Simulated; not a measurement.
# K2Cl: one candidate of a structure search, part 2 of 3

Where does this trial cell of K2Cl go when cell and atoms are let free?

DFT PBE, scalar-relativistic, plane waves, PAW.

### 3 A loose first relaxation

input.yaml reads:

```yaml
crystal:
  lattice:
    - [3.99182324, 0.0, 0.0]
    - [0.0, 3.99182324, 0.0]
    - [0.0, 0.0, 14.9529635]
  atoms:
    - { symbol: K, position: [0.0, 0.5, 0.86411846] }
    - { symbol: K, position: [0.5, 0.0, 0.36411846] }
    - { symbol: K, position: [0.5, 0.0, 0.63588154] }
    - { symbol: K, position: [0.0, 0.5, 0.13588154] }
    - { symbol: Cl, position: [0.0, 0.0, 0.75] }
    - { symbol: Cl, position: [0.0, 0.0, 0.25] }
basis:
  ecutwfc: 420
kpoints:
  mp_grid: { grid: [4, 4, 2] }
hamiltonian:
  xc: pbe
scf:
  occupations: { method: gaussian, width: 0.1 }
  lower_state_search: "off"
output:
  forces: true
  stress: true
  eigenvalues: true
relax:
  adjacent_minimum: "off"
  f_tol: 0.04
  max_steps: 70
  cell: { stress_tol: 0.4 }
```

Started as:

```bash
dft run input.yaml --threads 1 --pin off --max-ram 2048MiB --backend cpu --events-out ev --progress --plain --runs-dir out
```

Output:

```text
Warning: RAYON_NUM_THREADS=1 ignored (pool sized by the plan → 1); use --threads N
Engine: dft, x86_64-unknown-linux-gnu
Pseudopotentials: kind: paw
Pseudopotential: K, paw, valence charge 9, recommended cutoff 420 eV (normal), K.paw
Pseudopotential: Cl, paw, valence charge 7, recommended cutoff 420 eV (normal), Cl.paw
Functional definition: PBE
  parameter kappa = 0.804
  parameter beta = 0.06672455060314922
  exchange = pbe_x(kappa = kappa, mu = beta*pi^2/3)
  correlation = pbe_c(beta = beta)
Crystal: 6 atoms, lattice volume = 238.270 Å³
Basis set: ecut = 420 eV, 4681 PW (Γ), exchange–correlation on 54×54×200 points (8 copies of the dense FFT grid, shifted against one another)
Bands: 31, of which v1, the nominal top of the filled ones, is band 25 counted from 1 (24 counted from 0)
Symmetry: 16 space group operations
Space group: P42/mmc (ITA 131), of the structure as read, at distance tolerance 6.2e-5 Å
k-points: 12 of 32
Non-local potential: K, projectors of the file, l = 0: 3, l = 1: 2, l = 2: 2
Non-local potential: Cl, projectors of the file, l = 0: 2, l = 1: 2, l = 2: 2
PAW form: soft (Blöchl's): semilocal exchange-correlation on the pseudo side does not see the compensation charge
PAW one-centre angular grid: K, 110 points (default); XC on 64 Gauss nodes
PAW one-centre angular grid: Cl, 110 points (default); XC on 64 Gauss nodes
Initial density: superposition of atomic densities (neutral atoms: chi_scale 0, normalization atom), corrected by the library's trained network
Initial wavefunctions: pseudopotential atomic-orbital guess
Functional: x = pbe(κ = 0.804, μ = 0.2195149727645171), c = pbe(β = 0.06672455060314922)
SCF iter   1: F=—  HF=-8315.075463 eV  |F-HF|=—  |Δ(HF+E_count)|=         —  Δρ=1.79e-3  dr2=4.02e-2  ethr=1.77e-3  ⟨swp⟩=8.2  Hψ=1903  notcnv=0
preconditioner: auto → LDOS  [insulator: Δε(μ)=0.162 eV  Ē_g=6.584 eV  σ=0.100 eV  W_gap=0.58  n_scr=38 (ndim 8)  ℏωp=9.0 eV  f_vac=0.015  D(μ)=4.36/eV (n_scr^D=28)  ε∞_Penn≈2.9  β→1.0]
SCF iter   2: F=—  HF=-8315.064365 eV  |F-HF|=—  |Δ(HF+E_count)|=   1.11e-2  Δρ=1.75e-3  dr2=7.65e-3  ethr=8.05e-5  ⟨swp⟩=2.1  Hψ=741  notcnv=0  defer=11
SCF iter   3: F=—  HF=-8315.063254 eV  |F-HF|=—  |Δ(HF+E_count)|=   1.11e-3  Δρ=8.98e-4  dr2=3.74e-3  ethr=1.53e-5  ⟨swp⟩=2.4  Hψ=668  notcnv=0  defer=11
SCF iter   4: F=—  HF=-8315.062565 eV  |F-HF|=—  |Δ(HF+E_count)|=   6.89e-4  Δρ=3.01e-4  dr2=6.53e-4  ethr=7.48e-6  ⟨swp⟩=2.1  Hψ=526  notcnv=0  defer=11
SCF iter   5: F=—  HF=-8315.062510 eV  |F-HF|=—  |Δ(HF+E_count)|=   5.49e-5  Δρ=9.20e-5  dr2=4.80e-5  ethr=1.31e-6  ⟨swp⟩=3.0  Hψ=596  notcnv=0  defer=11
SCF iter   6: F=—  HF=-8315.062636 eV  |F-HF|=—  |Δ(HF+E_count)|=   1.26e-4  Δρ=2.51e-5  dr2=1.88e-6  ethr=9.59e-8  ⟨swp⟩=2.0  Hψ=551  notcnv=0  defer=11
SCF iter   7: F=—  HF=-8315.062639 eV  |F-HF|=—  |Δ(HF+E_count)|=   3.75e-6  Δρ=9.21e-6  dr2=2.12e-7  ethr=3.75e-9  ⟨swp⟩=2.1  Hψ=601  notcnv=0  defer=11
SCF iter   8: F=-8315.062640 eV  HF=-8315.062640 eV  |F-HF|=2.07e-8  |Δ(HF+E_count)|=   1.44e-7  Δρ=1.98e-6  dr2=1.16e-8  ethr=2.00e-10  ⟨swp⟩=9.8  Hψ=1701  notcnv=0
SCF 1 converged in 8 iterations: F = -8315.062640 eV  dr2 = 1.16e-8
relax step   1: F+E_penalty+E_count = -8315.06263957 eV  Δ(F+E_penalty+E_count) = +0.000e0 eV  max|allowed force component| = 1.839e0 eV/Å  Δτ_max = 0.0000 Å  P = +7.456 GPa  Ω = 238.270 Å³  (8 SCF iters, dr2 threshold 1.00e-7 eV, accepted)
Crystal: 6 atoms, lattice volume = 261.028 Å³
Basis set: ecut = 420 eV, 5083 PW (Γ), exchange–correlation on 54×54×200 points (8 copies of the dense FFT grid, shifted against one another)
Initial density: handed on by an earlier stage of this run
Initial wavefunctions: those handed on with the density
iter 1 solved again at ethr=4.45e-4 eV; its pass at ethr=3.10e-3 eV (dr2=2.23e-1 eV) is discarded
SCF iter   1: F=—  HF=-8316.662056 eV  |F-HF|=—  |Δ(HF+E_count)|=         —  Δρ=8.79e-3  dr2=2.24e-1  ethr=4.45e-4  ⟨swp⟩=1.0  Hψ=2063  notcnv=0
preconditioner: auto → LDOS  [insulator: Δε(μ)=0.552 eV  Ē_g=6.185 eV  σ=0.100 eV  W_gap=0.58  n_scr=38 (ndim 8)  ℏωp=8.6 eV  f_vac=0.069  D(μ)=4.21/eV (n_scr^D=20)  ε∞_Penn≈2.9  β→1.0]
SCF iter   2: F=—  HF=-8316.653033 eV  |F-HF|=—  |Δ(HF+E_count)|=   9.02e-3  Δρ=8.13e-3  dr2=1.65e-1  ethr=4.45e-4  ⟨swp⟩=2.8  Hψ=840  notcnv=0  defer=4
SCF iter   3: F=—  HF=-8316.589524 eV  |F-HF|=—  |Δ(HF+E_count)|=   6.35e-2  Δρ=5.62e-4  dr2=8.48e-4  ethr=3.31e-4  ⟨swp⟩=2.1  Hψ=703  notcnv=0  defer=9
SCF iter   4: F=—  HF=-8316.589800 eV  |F-HF|=—  |Δ(HF+E_count)|=   2.76e-4  Δρ=1.54e-4  dr2=9.57e-5  ethr=1.70e-6  ⟨swp⟩=2.0  Hψ=613  notcnv=0  defer=9
SCF iter   5: F=—  HF=-8316.589930 eV  |F-HF|=—  |Δ(HF+E_count)|=   1.30e-4  Δρ=5.20e-5  dr2=1.31e-5  ethr=1.91e-7  ⟨swp⟩=2.0  Hψ=619  notcnv=0  defer=11
SCF iter   6: F=—  HF=-8316.589946 eV  |F-HF|=—  |Δ(HF+E_count)|=   1.64e-5  Δρ=1.97e-5  dr2=1.55e-6  ethr=2.62e-8  ⟨swp⟩=2.5  Hψ=541  notcnv=0  defer=11
SCF iter   7: F=-8316.589948 eV  HF=-8316.589948 eV  |F-HF|=1.66e-7  |Δ(HF+E_count)|=   1.47e-6  Δρ=9.22e-6  dr2=2.49e-7  ethr=1.20e-9  ⟨swp⟩=8.2  Hψ=1678  notcnv=0
SCF 2 converged in 7 iterations: F = -8316.589948 eV  dr2 = 2.49e-7
relax step   2: F+E_penalty+E_count = -8316.58994807 eV  Δ(F+E_penalty+E_count) = -1.527e0 eV  max|allowed force component| = 3.719e-1 eV/Å  Δτ_max = 0.1950 Å  P = +2.743 GPa  Ω = 261.028 Å³  energy of the carried Pulay correction = -1.603e-4 eV  (7 SCF iters, dr2 threshold 6.00e-7 eV, accepted)
Crystal: 6 atoms, lattice volume = 286.582 Å³
Basis set: ecut = 420 eV, 5555 PW (Γ), exchange–correlation on 54×54×200 points (8 copies of the dense FFT grid, shifted against one another)
iter 1 solved again at ethr=1.67e-4 eV; its pass at ethr=3.10e-3 eV (dr2=8.35e-2 eV) is discarded
SCF iter   1: F=—  HF=-8316.941300 eV  |F-HF|=—  |Δ(HF+E_count)|=         —  Δρ=2.73e-3  dr2=8.60e-2  ethr=1.67e-4  ⟨swp⟩=1.0  Hψ=1969  notcnv=0
preconditioner: auto → LDOS  [insulator: Δε(μ)=0.241 eV  Ē_g=6.250 eV  σ=0.100 eV  W_gap=0.53  n_scr=38 (ndim 8)  ℏωp=8.2 eV  f_vac=0.082  D(μ)=4.06/eV (n_scr^D=20)  ε∞_Penn≈2.7  β→1.0]
SCF iter   2: F=—  HF=-8316.915702 eV  |F-HF|=—  |Δ(HF+E_count)|=   2.56e-2  Δρ=2.88e-3  dr2=2.26e-2  ethr=1.67e-4  ⟨swp⟩=2.5  Hψ=741  notcnv=0
SCF iter   3: F=—  HF=-8316.909117 eV  |F-HF|=—  |Δ(HF+E_count)|=   6.58e-3  Δρ=6.60e-4  dr2=3.17e-3  ethr=4.51e-5  ⟨swp⟩=2.0  Hψ=655  notcnv=0
SCF iter   4: F=—  HF=-8316.908451 eV  |F-HF|=—  |Δ(HF+E_count)|=   6.66e-4  Δρ=2.40e-4  dr2=4.81e-4  ethr=6.34e-6  ⟨swp⟩=2.0  Hψ=559  notcnv=0
SCF iter   5: F=—  HF=-8316.908209 eV  |F-HF|=—  |Δ(HF+E_count)|=   2.42e-4  Δρ=1.18e-4  dr2=9.93e-5  ethr=9.63e-7  ⟨swp⟩=3.0  Hψ=667  notcnv=0
SCF iter   6: F=—  HF=-8316.908207 eV  |F-HF|=—  |Δ(HF+E_count)|=   2.60e-6  Δρ=3.11e-5  dr2=4.69e-6  ethr=1.99e-7  ⟨swp⟩=2.3  Hψ=590  notcnv=0
SCF iter   7: F=-8316.908214 eV  HF=-8316.908214 eV  |F-HF|=4.14e-7  |Δ(HF+E_count)|=   7.00e-6  Δρ=7.01e-6  dr2=1.58e-7  ethr=1.20e-9  ⟨swp⟩=6.8  Hψ=1798  notcnv=0
SCF 3 converged in 7 iterations: F = -8316.908214 eV  dr2 = 1.58e-7
relax step   3: F+E_penalty+E_count = -8316.90821427 eV  Δ(F+E_penalty+E_count) = -3.183e-1 eV  max|allowed force component| = 1.455e-1 eV/Å  Δτ_max = 0.0170 Å  P = +1.292 GPa  Ω = 286.582 Å³  energy of the carried Pulay correction = -3.238e-4 eV  (7 SCF iters, dr2 threshold 6.00e-7 eV, accepted)
Crystal: 6 atoms, lattice volume = 325.417 Å³
Basis set: ecut = 420 eV, 6417 PW (Γ), exchange–correlation on 54×54×200 points (8 copies of the dense FFT grid, shifted against one another)
iter 1 solved again at ethr=6.81e-4 eV; its pass at ethr=3.10e-3 eV (dr2=3.41e-1 eV) is discarded
SCF iter   1: F=—  HF=-8317.159535 eV  |F-HF|=—  |Δ(HF+E_count)|=         —  Δρ=5.96e-3  dr2=3.48e-1  ethr=6.81e-4  ⟨swp⟩=1.0  Hψ=2007  notcnv=0
preconditioner: auto → LDOS  [metal: Δε(μ)=0.076 eV  Ē_g=6.291 eV  σ=0.100 eV  W_gap=0.40  n_scr=38 (ndim 8)  ℏωp=7.7 eV  f_vac=0.107  D(μ)=4.20/eV (n_scr^D=20)  β→1.0]
SCF iter   2: F=—  HF=-8317.083672 eV  |F-HF|=—  |Δ(HF+E_count)|=   7.59e-2  Δρ=6.17e-3  dr2=1.11e-1  ethr=6.81e-4  ⟨swp⟩=3.2  Hψ=757  notcnv=0
SCF iter   3: F=—  HF=-8317.046976 eV  |F-HF|=—  |Δ(HF+E_count)|=   3.67e-2  Δρ=8.81e-4  dr2=7.76e-3  ethr=2.21e-4  ⟨swp⟩=2.0  Hψ=710  notcnv=0  defer=5
SCF iter   4: F=—  HF=-8317.045653 eV  |F-HF|=—  |Δ(HF+E_count)|=   1.32e-3  Δρ=3.59e-4  dr2=1.36e-3  ethr=1.55e-5  ⟨swp⟩=2.0  Hψ=558  notcnv=0  defer=5
SCF iter   5: F=—  HF=-8317.045606 eV  |F-HF|=—  |Δ(HF+E_count)|=   4.68e-5  Δρ=1.35e-4  dr2=2.50e-4  ethr=2.71e-6  ⟨swp⟩=2.0  Hψ=451  notcnv=0  defer=5
SCF iter   6: F=—  HF=-8317.046216 eV  |F-HF|=—  |Δ(HF+E_count)|=   6.10e-4  Δρ=3.60e-5  dr2=6.90e-6  ethr=5.00e-7  ⟨swp⟩=2.6  Hψ=593  notcnv=0  defer=5
SCF iter   7: F=-8317.046226 eV  HF=-8317.046225 eV  |F-HF|=7.52e-7  |Δ(HF+E_count)|=   9.02e-6  Δρ=8.79e-6  dr2=3.67e-7  ethr=1.20e-9  ⟨swp⟩=6.7  Hψ=1891  notcnv=0
SCF 4 converged in 7 iterations: F = -8317.046226 eV  dr2 = 3.67e-7
relax step   4: F+E_penalty+E_count = -8317.04622568 eV  Δ(F+E_penalty+E_count) = -1.380e-1 eV  max|allowed force component| = 1.467e-1 eV/Å  Δτ_max = 0.0924 Å  P = +0.426 GPa  Ω = 325.417 Å³  energy of the carried Pulay correction = -5.443e-4 eV  (7 SCF iters, dr2 threshold 6.00e-7 eV, accepted)
Crystal: 6 atoms, lattice volume = 350.446 Å³
Basis set: ecut = 420 eV, 6855 PW (Γ), exchange–correlation on 54×54×200 points (8 copies of the dense FFT grid, shifted against one another)
iter 1 solved again at ethr=7.30e-5 eV; its pass at ethr=3.10e-3 eV (dr2=3.65e-2 eV) is discarded
SCF iter   1: F=—  HF=-8317.072814 eV  |F-HF|=—  |Δ(HF+E_count)|=         —  Δρ=2.08e-3  dr2=3.61e-2  ethr=7.30e-5  ⟨swp⟩=1.0  Hψ=2127  notcnv=0
preconditioner: auto → LDOS  [metal: Δε(μ)=0.077 eV  Ē_g=5.849 eV  σ=0.100 eV  W_gap=0.40  n_scr=50 (ndim 8)  ℏωp=7.4 eV  f_vac=0.130  D(μ)=3.57/eV (n_scr^D=6)  β→1.0]
SCF iter   2: F=—  HF=-8317.064294 eV  |F-HF|=—  |Δ(HF+E_count)|=   8.52e-3  Δρ=1.69e-3  dr2=1.40e-2  ethr=7.22e-5  ⟨swp⟩=2.0  Hψ=741  notcnv=0
SCF iter   3: F=—  HF=-8317.059912 eV  |F-HF|=—  |Δ(HF+E_count)|=   4.38e-3  Δρ=4.44e-4  dr2=1.42e-3  ethr=2.79e-5  ⟨swp⟩=2.0  Hψ=660  notcnv=0
SCF iter   4: F=—  HF=-8317.059888 eV  |F-HF|=—  |Δ(HF+E_count)|=   2.42e-5  Δρ=1.37e-4  dr2=2.69e-4  ethr=2.85e-6  ⟨swp⟩=3.0  Hψ=619  notcnv=0
SCF iter   5: F=—  HF=-8317.059747 eV  |F-HF|=—  |Δ(HF+E_count)|=   1.41e-4  Δρ=9.72e-5  dr2=3.79e-5  ethr=5.37e-7  ⟨swp⟩=2.2  Hψ=584  notcnv=0
SCF iter   6: F=—  HF=-8317.059744 eV  |F-HF|=—  |Δ(HF+E_count)|=   3.36e-6  Δρ=1.96e-5  dr2=2.42e-6  ethr=7.59e-8  ⟨swp⟩=2.3  Hψ=648  notcnv=0
SCF iter   7: F=-8317.059747 eV  HF=-8317.059747 eV  |F-HF|=1.64e-7  |Δ(HF+E_count)|=   2.61e-6  Δρ=6.67e-6  dr2=1.79e-7  ethr=1.20e-9  ⟨swp⟩=9.3  Hψ=1743  notcnv=0
SCF 5 converged in 7 iterations: F = -8317.059747 eV  dr2 = 1.79e-7
relax step   5: F+E_penalty+E_count = -8317.05974669 eV  Δ(F+E_penalty+E_count) = -1.352e-2 eV  max|allowed force component| = 9.174e-2 eV/Å  Δτ_max = 0.0407 Å  P = -0.230 GPa  Ω = 350.446 Å³  energy of the carried Pulay correction = -6.713e-4 eV  (7 SCF iters, dr2 threshold 6.00e-7 eV, accepted)
Crystal: 6 atoms, lattice volume = 340.812 Å³
Basis set: ecut = 420 eV, 6655 PW (Γ), exchange–correlation on 54×54×200 points (8 copies of the dense FFT grid, shifted against one another)
iter 1 solved again at ethr=1.05e-5 eV; its pass at ethr=3.10e-3 eV (dr2=5.26e-3 eV) is discarded
SCF iter   1: F=—  HF=-8317.076131 eV  |F-HF|=—  |Δ(HF+E_count)|=         —  Δρ=8.92e-4  dr2=5.55e-3  ethr=1.05e-5  ⟨swp⟩=2.4  Hψ=2129  notcnv=0
preconditioner: auto → LDOS  [metal: Δε(μ)=0.069 eV  Ē_g=5.692 eV  σ=0.100 eV  W_gap=0.35  n_scr=42 (ndim 8)  ℏωp=7.5 eV  f_vac=0.091  D(μ)=3.73/eV (n_scr^D=10)  β→1.0]
SCF iter   2: F=—  HF=-8317.075054 eV  |F-HF|=—  |Δ(HF+E_count)|=   1.08e-3  Δρ=7.22e-4  dr2=2.42e-3  ethr=1.05e-5  ⟨swp⟩=2.0  Hψ=673  notcnv=0
SCF iter   3: F=—  HF=-8317.074247 eV  |F-HF|=—  |Δ(HF+E_count)|=   8.07e-4  Δρ=1.67e-4  dr2=2.10e-4  ethr=4.84e-6  ⟨swp⟩=2.0  Hψ=616  notcnv=0
SCF iter   4: F=—  HF=-8317.074529 eV  |F-HF|=—  |Δ(HF+E_count)|=   2.82e-4  Δρ=5.88e-5  dr2=4.38e-5  ethr=4.20e-7  ⟨swp⟩=2.2  Hψ=587  notcnv=0
SCF iter   5: F=—  HF=-8317.074530 eV  |F-HF|=—  |Δ(HF+E_count)|=   1.19e-6  Δρ=3.96e-5  dr2=6.11e-6  ethr=8.76e-8  ⟨swp⟩=2.1  Hψ=603  notcnv=0
SCF iter   6: F=-8317.074530 eV  HF=-8317.074529 eV  |F-HF|=4.01e-7  |Δ(HF+E_count)|=   6.54e-7  Δρ=8.09e-6  dr2=3.96e-7  ethr=1.05e-9  ⟨swp⟩=5.4  Hψ=1869  notcnv=0
SCF 6 converged in 6 iterations: F = -8317.074530 eV  dr2 = 3.96e-7
relax step   6: F+E_penalty+E_count = -8317.07452976 eV  Δ(F+E_penalty+E_count) = -1.478e-2 eV  max|allowed force component| = 9.251e-4 eV/Å  Δτ_max = 0.0188 Å  P = +0.001 GPa  Ω = 340.812 Å³  energy of the carried Pulay correction = -6.237e-4 eV  (6 SCF iters, dr2 threshold 5.26e-7 eV, accepted)
Basis set: ecut = 420 eV, 6655 PW (Γ), exchange–correlation on 64×64×240 points (8 copies of the dense FFT grid, shifted against one another)
Initial wavefunctions: pseudopotential atomic-orbital guess (no wavefunctions were taken with the density)
iter 1 solved again at ethr=1.19e-7 eV; its pass at ethr=3.10e-3 eV (dr2=5.93e-5 eV) is discarded
SCF iter   1: F=—  HF=-8317.084922 eV  |F-HF|=—  |Δ(HF+E_count)|=         —  Δρ=3.33e-4  dr2=5.79e-5  ethr=1.19e-7  ⟨swp⟩=3.2  Hψ=2751  notcnv=0
preconditioner: auto → LDOS  [metal: Δε(μ)=0.069 eV  Ē_g=5.760 eV  σ=0.100 eV  W_gap=0.36  n_scr=42 (ndim 8)  ℏωp=7.5 eV  f_vac=0.100  D(μ)=3.72/eV (n_scr^D=10)  β→1.0]
SCF iter   2: F=—  HF=-8317.086206 eV  |F-HF|=—  |Δ(HF+E_count)|=   1.28e-3  Δρ=5.69e-5  dr2=7.72e-6  ethr=1.16e-7  ⟨swp⟩=2.0  Hψ=673  notcnv=0
SCF iter   3: F=—  HF=-8317.086205 eV  |F-HF|=—  |Δ(HF+E_count)|=   5.01e-7  Δρ=1.64e-5  dr2=7.28e-7  ethr=1.54e-8  ⟨swp⟩=2.0  Hψ=636  notcnv=0
SCF iter   4: F=—  HF=-8317.086315 eV  |F-HF|=—  |Δ(HF+E_count)|=   1.10e-4  Δρ=2.77e-6  dr2=2.69e-8  ethr=1.46e-9  ⟨swp⟩=2.0  Hψ=636  notcnv=0
SCF iter   5: F=—  HF=-8317.086315 eV  |F-HF|=—  |Δ(HF+E_count)|=   1.47e-8  Δρ=8.54e-7  dr2=3.87e-9  ethr=7.68e-12  ⟨swp⟩=7.8  Hψ=1647  notcnv=0
SCF iter   6: F=-8317.086315 eV  HF=-8317.086315 eV  |F-HF|=1.04e-10  |Δ(HF+E_count)|=   1.03e-9  Δρ=3.15e-7  dr2=7.84e-10  ethr=7.68e-12  ⟨swp⟩=4.0  Hψ=1103  notcnv=0
SCF 7 converged in 6 iterations: F = -8317.086315 eV  dr2 = 7.84e-10
relax step   7: F+E_penalty+E_count = -8317.08631542 eV  Δ(F+E_penalty+E_count) = -1.179e-2 eV  max|allowed force component| = 6.321e-4 eV/Å  Δτ_max = 0.0000 Å  P = +0.070 GPa  Ω = 340.812 Å³  stress off target by 8.31e-2 GPa  SCF on the basis re-selected at this cell (its energy is not comparable with the rows above)  (6 SCF iters)
basis re-selected at this cell: Δ(F+E_penalty+E_count) = -1.179e-2 eV, ΔP = +0.069 GPa vs the last step (what re-selecting the basis moved, of the pressure what is left beyond the Pulay correction that the steps carried, after the strain that the cell walked since its last selection, with what the two solves' SCF thresholds leave and, on support functions, any second-order correction that the steps lacked; it is no measure of the basis error at this ecutwfc). The dense FFT grid was sized anew with the basis: this SCF ran on 32×32×120 points, the steps before it on 27×27×100, so part of this shift can come from that change (see relax.cell in the input reference). This SCF's stress stands 8.31e-2 GPa from its target on what of the cell is left free (relax.cell.stress_tol is 4.00e-1 GPa) and its largest allowed force component is 6.32e-4 eV/Å (relax.f_tol is 4.00e-2 eV/Å): within both
SCF converged after 6 iterations
Free energy (F): -8317.086315 eV
Harris-Foulkes:  -8317.086315 eV  (|F-HF|=1.04e-10)
Internal energy: -8317.067743 eV  (E = F + TS)
E sigma→0 (E₀):  -8317.077029 eV
Entropy (-TS):   -0.018573 eV (-3.095 meV/atom)
Fermi energy:    2.145454 eV
--- Per-component energies (eV) ---
  E_band       = -638.026923
  E_kinetic    = 1335.780818
  E_local      = -4017.729138  (includes V_loc(G=0)·N_el)
  E_nonlocal   = 107.796937
  E_hartree    = 1473.199406
  E_xc         = -753.156016
  E_vxc        = -901.161148  (∫ρ·V_xc dr)
  E_paw        = -4445.879119  (= ΣΔE_a)
  E_vpaw       = -109.113423  (= ΣTr[D̂ρ^β])
  E_aug_tail   = 0.000167  (compensation charges beyond the density's cutoff)
  E_ewald      = -2017.080796
  E_smearing   = -0.018573  (= −TS)
  E_closure    = -0.000000  (closes the sum)
  Σ components = -8317.086315   (vs F -8317.086315, Δ=0.00e0)
--- Forces (eV/Å), atoms counted from 1 ---
  atom   1  K      0.00000000     0.00000000     0.00063209
  atom   2  K      0.00000000     0.00000000     0.00063209
  atom   3  K      0.00000000     0.00000000    -0.00063209
  atom   4  K      0.00000000     0.00000000    -0.00063209
  atom   5  Cl     0.00000000     0.00000000    -0.00000000
  atom   6  Cl     0.00000000     0.00000000    -0.00000000
  max |Σ_I F_I| component: 1.73e-18 eV/Å
--- Stress (GPa, compression-positive) ---
        0.064093       0.000000       0.000000
        0.000000       0.064093       0.000000
        0.000000       0.000000       0.083054
  P = ⅓ Tr σ = 0.0704 GPa (0.704 kbar)
--- Band table (eV; the first three rows and the last of 12) ---
  k-point 0: bands = ["-29.8315", "-29.8302", "-29.8293", "-29.8280", "-14.1663", "-14.1581", "-13.3544", "-13.3544", "-13.3504", "-13.3504", "-13.3205", "-13.2786", "-13.2786", "-13.2763", "-13.2747", "-13.2747", "-13.0437", "-13.0070", "-2.5373", "-2.5163", "-2.0742", "-2.0742", "-2.0736", "-2.0736", "0.9874", "1.3737", "2.3765", "3.4804", "3.8665", "4.9346", "5.0106"]
  k-point 1: bands = ["-29.8310", "-29.8310", "-29.8285", "-29.8285", "-14.1622", "-14.1622", "-13.3544", "-13.3544", "-13.3504", "-13.3504", "-13.2998", "-13.2998", "-13.2786", "-13.2786", "-13.2747", "-13.2747", "-13.0239", "-13.0239", "-2.5269", "-2.5269", "-2.0742", "-2.0742", "-2.0737", "-2.0737", "1.1444", "1.1444", "2.8347", "2.8347", "4.4307", "4.4307", "5.3384"]
  k-point 2: bands = ["-29.8301", "-29.8292", "-29.8279", "-29.8270", "-14.1679", "-14.1619", "-13.3807", "-13.3759", "-13.3518", "-13.3479", "-13.3204", "-13.3131", "-13.2969", "-13.2768", "-13.2765", "-13.2726", "-13.0188", "-12.9928", "-2.4590", "-2.4471", "-2.3090", "-2.3026", "-2.0542", "-2.0536", "1.5242", "1.7647", "3.0292", "3.8560", "4.2210", "4.7278", "4.8502"]
  k-point 11: bands = ["-29.8261", "-29.8261", "-29.8239", "-29.8239", "-14.1781", "-14.1781", "-13.4005", "-13.4005", "-13.3932", "-13.3932", "-13.3326", "-13.3326", "-13.3179", "-13.3179", "-13.2762", "-13.2762", "-12.9724", "-12.9724", "-2.4173", "-2.4173", "-2.4133", "-2.4133", "-2.2620", "-2.2620", "4.1135", "4.1135", "4.2582", "4.2582", "4.4506", "4.4506", "4.5356"]
--- Relaxed structure (6 steps of the walk, 6 accepted, 1 SCFs on fresh bases) ---
  F+E_penalty+E_count = -8317.08631542 eV   max|allowed force component| = 6.321e-4 eV/Å   (the final SCF, on the basis selected at the relaxed cell)
  cell:  # Å, volume = 340.8119 Å³
    - [4.520252507728245, 3.4722676432956117e-33, 0.0]
    - [3.4722676432956117e-33, 4.520252507728245, 0.0]
    - [0.0, 0.0, 16.67974427303912]
  atoms:
    - { symbol: K, position: [-6.118809329915627e-35, 0.5, 0.8713011961614883] }
    - { symbol: K, position: [0.5, -9.29757475182251e-36, 0.37130119616148827] }
    - { symbol: K, position: [0.5, -3.266715453343029e-36, 0.6286988038385114] }
    - { symbol: K, position: [-6.721895259763579e-35, 0.5, 0.12869880383851157] }
    - { symbol: Cl, position: [3.00286535903457e-35, 8.795003143615895e-36, 0.7499999999999999] }
    - { symbol: Cl, position: [2.9274796178035763e-35, 1.2564290205165559e-36, 0.24999999999999997] }
```

Run time: 25 s. Hardware: 1 thread of Intel Xeon 6975P-C (Granite Rapids), shared host; peak memory 0.59 GiB.

The steps of the relaxation:

| step | E - E(step 1) (eV/cell) | largest force component (eV/Å) | pressure (GPa) | volume (Å³) |
| --- | --- | --- | --- | --- |
| 1 | 0.0000 | 1.8386 | 7.46 | 238.27 |
| 2 | -1.5273 | 0.3719 | 2.74 | 261.03 |
| 3 | -1.8456 | 0.1455 | 1.29 | 286.58 |
| 4 | -1.9836 | 0.1467 | 0.43 | 325.42 |
| 5 | -1.9971 | 0.0917 | -0.23 | 350.45 |
| 6 | -2.0119 | 0.0009 | 0.00 | 340.81 |
| 7 | -2.0237 | 0.0006 | 0.07 | 340.81 |

Step 1 is the start. Step 7 repeats the geometry before it on a plane-wave basis chosen anew for that cell, so its energy need not be comparable with the rows above.

|  | before | after | change |
| --- | --- | --- | --- |
| a (Å) | 3.992 | 4.520 | +13.2 % |
| b (Å) | 3.992 | 4.520 | +13.2 % |
| c (Å) | 14.953 | 16.680 | +11.5 % |
| volume (Å³/atom) | 39.71 | 56.80 | +43.0 % |
| shortest distance (Å) | 2.626 | 3.033 | +15.5 % |
| space group (0.01 Å) | P4_2/mmc | P4_2/mmc | same |

The run keeps the 16 symmetry operations of the start, so it could not have lowered the symmetry.

(Continued in part 3 of 3.)
